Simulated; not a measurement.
**C2H8AlN: reading failed and doubtful runs**

Aim: try 3 inputs for C2H8AlN as typed, read how each ends, and find what has to change.

Computed with an electronic-structure code, Gaussian basis. Level: the settings change from run to run.

### 1 The molecule

The structure was relaxed beforehand with PBE0-D4 in a triple-zeta def2 set.

12 atoms, charge 0, spin multiplicity 1.

Atoms are counted from 1 here; the program's logs count them from 0.

Bond lengths: C1–C2 1.504 Å, C1–H5 1.092 Å, C1–H6 1.099 Å, C1–H7 1.095 Å, C2–N3 1.528 Å, C2–Al4 1.958 Å, C2–H8 1.090 Å, N3–Al4 1.999 Å, N3–H9 1.011 Å, N3–H10 1.012 Å, Al4–H11 1.591 Å, Al4–H12 1.589 Å. Angles: C2–C1–H5 109.7°, C2–C1–H6 113.0°, C2–C1–H7 111.7°, H5–C1–H6 107.6°, H5–C1–H7 106.6°, H6–C1–H7 107.9°, C1–C2–N3 112.2°, C1–C2–Al4 126.5°, C1–C2–H8 112.0°, N3–C2–Al4 68.7°, N3–C2–H8 108.0°, Al4–C2–H8 118.2°, C2–N3–Al4 65.9°, C2–N3–H9 114.5°, C2–N3–H10 112.7°, Al4–N3–H9 125.1°, Al4–N3–H10 121.1°, H9–N3–H10 109.2° and more.

### 2 Try 1

in.yaml reads:

```yaml
crystal:
  periodic: [false, false, false]
  atoms:
    - {symbol: C, position_ang: [-1.137196, 1.016965, 0.227211]}
    - {symbol: C, position_ang: [0.127314, 0.452051, -0.360497]}
    - {symbol: N, position_ang: [0.958652, -0.304564, 0.674976]}
    - {symbol: Al, position_ang: [0.430627, -1.402538, -0.909856]}
    - {symbol: H, position_ang: [-1.726885, 1.495804, -0.557626]}
    - {symbol: H, position_ang: [-0.949907, 1.768310, 1.006888]}
    - {symbol: H, position_ang: [-1.767564, 0.232843, 0.658931]}
    - {symbol: H, position_ang: [0.757516, 1.227024, -0.795900]}
    - {symbol: H, position_ang: [1.879934, 0.079452, 0.834576]}
    - {symbol: H, position_ang: [0.481105, -0.403698, 1.561837]}
    - {symbol: H, position_ang: [-0.660978, -2.476985, -0.480568]}
    - {symbol: H, position_ang: [1.684579, -1.740061, -1.826074]}
basis:
  gaussian: {orbitals: def2-mTZVP, final_grid: {core_spheres: 8, valence_spheres: 7, degree: 23}, nuclear_model: gaussian}
total_charge: 1
magnetization: {spin_polarized: true, initial_magnetization: 1}
hamiltonian: {xc: {name: wB97M-V}, dispersion: d4}
output: {forces: true}
```

Run with:

```console
> dft run in.yaml --threads 2 --pin off --events-out ev --progress --plain --max-ram 4352MiB
```

Log:

```text
Error: invalid value for `hamiltonian.dispersion`: no damping is tabulated for this functional; type it, or the functional that lends it
```

Wall time 0.05 s (2 threads of INTEL XEON PLATINUM 8581C at 2.30GHz, shared host).

What is wrong: The program refused the input. The dispersion term doesn't go with the functional. It also asks for charge 1 and multiplicity 2, another species or state than the molecule above. Cure: leave the dispersion key out, since this functional holds its own nonlocal correlation, and set charge and spin to those of the species named.

### 3 Try 2

in.yaml reads:

```yaml
crystal:
  periodic: [false, false, false]
  atoms:
    - {symbol: C, position_ang: [-1.126808, 1.149116, 0.335923]}
    - {symbol: C, position_ang: [0.104585, 0.421582, -0.281377]}
    - {symbol: N, position_ang: [0.937218, -0.348940, 0.685338]}
    - {symbol: Al, position_ang: [0.323090, -1.381404, -1.024702]}
    - {symbol: H, position_ang: [-1.580287, 1.547049, -0.541504]}
    - {symbol: H, position_ang: [-0.898451, 1.658285, 1.037634]}
    - {symbol: H, position_ang: [-1.726792, 0.218391, 0.705775]}
    - {symbol: H, position_ang: [0.733958, 1.129457, -0.831228]}
    - {symbol: H, position_ang: [1.828231, 0.047626, 0.882953]}
    - {symbol: H, position_ang: [0.594872, -0.381485, 1.722022]}
    - {symbol: H, position_ang: [-0.578958, -2.506604, -0.474993]}
    - {symbol: H, position_ang: [1.641842, -1.616653, -1.696503]}
basis:
  gaussian: {orbitals: pcseg-2}
hamiltonian: {xc: {name: HF}}
correlation: {method: mp2, frozen_orbitals: {C: 0}}
```

Launched as before.

Log:

```text
Functional definition: HF
  name "HF"
  cite "Fock, Z. Phys. 61, 126 (1930) doi:10.1007/BF01340294"
  parent pbe
  exchange = exact_x
  correlation = 0
Error: "frozen_orbitals" has no count for N
```

Run time: 0.05 s. Hardware: 2 threads of INTEL XEON PLATINUM 8581C at 2.30GHz, shared host.

Diagnosis: Refused before any calculation. Frozen orbitals are typed for one element alone, and the program wants a count for each. Its coordinates are also moved off the relaxed structure. Fix: leave frozen_orbitals out, or give every element a count that its core really has.

### 4 Try 3

in.yaml reads:

```yaml
crystal:
  periodic: [false, false, false]
  atoms:
    - {symbol: C, position_ang: [-1.137196, 1.016965, 0.227211]}
    - {symbol: C, position_ang: [0.127314, 0.452051, -0.360497]}
    - {symbol: N, position_ang: [0.958652, -0.304564, 0.674976]}
    - {symbol: Al, position_ang: [0.430627, -1.402538, -0.909856]}
    - {symbol: H, position_ang: [-1.726885, 1.495804, -0.557626]}
    - {symbol: H, position_ang: [-0.949907, 1.768310, 1.006888]}
    - {symbol: H, position_ang: [-1.767564, 0.232843, 0.658931]}
    - {symbol: H, position_ang: [0.757516, 1.227024, -0.795900]}
    - {symbol: H, position_ang: [1.879934, 0.079452, 0.834576]}
    - {symbol: H, position_ang: [0.481105, -0.403698, 1.561837]}
    - {symbol: H, position_ang: [-0.660978, -2.476985, -0.480568]}
    - {symbol: H, position_ang: [1.684579, -1.740061, -1.826074]}
basis:
  gaussian: {orbitals: ANO-RCC-VTZP}
magnetization: {spin_polarized: true, initial_magnetization: 1}
hamiltonian: {xc: {name: PBE-QIDH}}
output: {forces: true}
```

Launched as before.

Log:

```text
Error: a molecule whose nuclei and cores have a total charge of 40 cannot have a net charge of 0 together with 1 unpaired electrons
```

Wall time 0.05 s (2 threads of INTEL XEON PLATINUM 8581C at 2.30GHz, shared host).

Diagnosis: Refused before any calculation. The number of unpaired electrons doesn't fit the electron count. Cure: make charge and initial_magnetization agree: an even electron count takes an even number of unpaired electrons.

### 5 Summary

| try | level | ended | cause | time |
| --- | --- | --- | --- | --- |
| 1 | wB97M-V/def2-mTZVP | refused | the dispersion term doesn't go with the functional | 0.05 s |
| 2 | MP2/pcseg-2 | refused | frozen orbitals are typed for one element alone, and the program wants a count for each | 0.05 s |
| 3 | PBE-QIDH/ANO-RCC-VTZP | refused | the number of unpaired electrons doesn't fit the electron count | 0.05 s |

In words: 3 refused. A refusal costs next to no computing time.

Hardware for the timed runs behind this: 2 threads of Intel Xeon Platinum 8581C. The machines were shared with other jobs. The program was a development build.
